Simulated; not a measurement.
# SnS: the cost of one run

Computed with an electronic-structure code (DFT r2SCAN, scalar-relativistic, plane waves, PAW, unless a step's input says otherwise).

The COD entry's cell or inner coordinates are ideal or old and differ from later refinements, so a difference from it is no clean test against experiment.

1 further run of the same task is left out (set aside as unsound or not needed).

## 1. The starting structure

The structure is cubic, space group Fm-3m (No. 225). The conventional cell has a = 5.225 Å, b = 5.225 Å, c = 5.225 Å, α = 90.00°, β = 90.00°, γ = 90.00°. Around Zr (site symmetry m-3m) lie 6 S at 2.61 Å. S (site symmetry m-3m) has 6 Zr at 2.61 Å as nearest neighbours.

As a file:

```cif
data_structure
_symmetry_space_group_name_H-M 'P 1'
_symmetry_Int_Tables_number 1
_cell_length_a 3.6946
_cell_length_b 3.6946
_cell_length_c 3.6946
_cell_angle_alpha 60.000
_cell_angle_beta 60.000
_cell_angle_gamma 60.000
_cell_volume 35.66
loop_
_atom_site_label
_atom_site_type_symbol
_atom_site_fract_x
_atom_site_fract_y
_atom_site_fract_z
_atom_site_occupancy
Zr1 Zr 0.00000 0.00000 0.00000 1
S1 S 0.50000 0.50000 0.50000 1
```

This cell was relaxed beforehand with the same method: volume 17.83 Å³/atom, gap on the mesh none (metal).

## 2. The substitution Zr → Sn

SnS starts from the relaxed positions of ZrS, with all lengths scaled by 0.912, a guess from tabulated radii.

## 3. Probe: one point at the start (SnS)

Contents of input.yaml:

```yaml
crystal:
  lattice:
    - [0.0, 2.3818648214, 2.3818648214]
    - [2.3818648214, 0.0, 2.3818648214]
    - [2.3818648214, 2.3818648214, 0.0]
  atoms:
    - { symbol: Sn, position: [0.0, 0.0, 0.0] }
    - { symbol: S, position: [0.5, 0.5, 0.5] }
basis:
  ecutwfc: 500
kpoints:
  mp_grid: { grid: [6, 6, 6] }
hamiltonian:
  xc: r2scan
scf:
  occupations: { method: gaussian, width: 0.1 }
output:
  forces: true
  stress: true
  eigenvalues: true
```

Launch:

```console
$ dft run input.yaml --threads 1 --pin off --max-ram 2560MiB --backend cpu --events-out ev --progress --plain --runs-dir out
```

What time and memory should one allow on 1 thread of Intel Xeon at 2.50GHz (Skylake/Cascade Lake), shared host?

About 4.2 s, with a peak of 0.36 GiB.
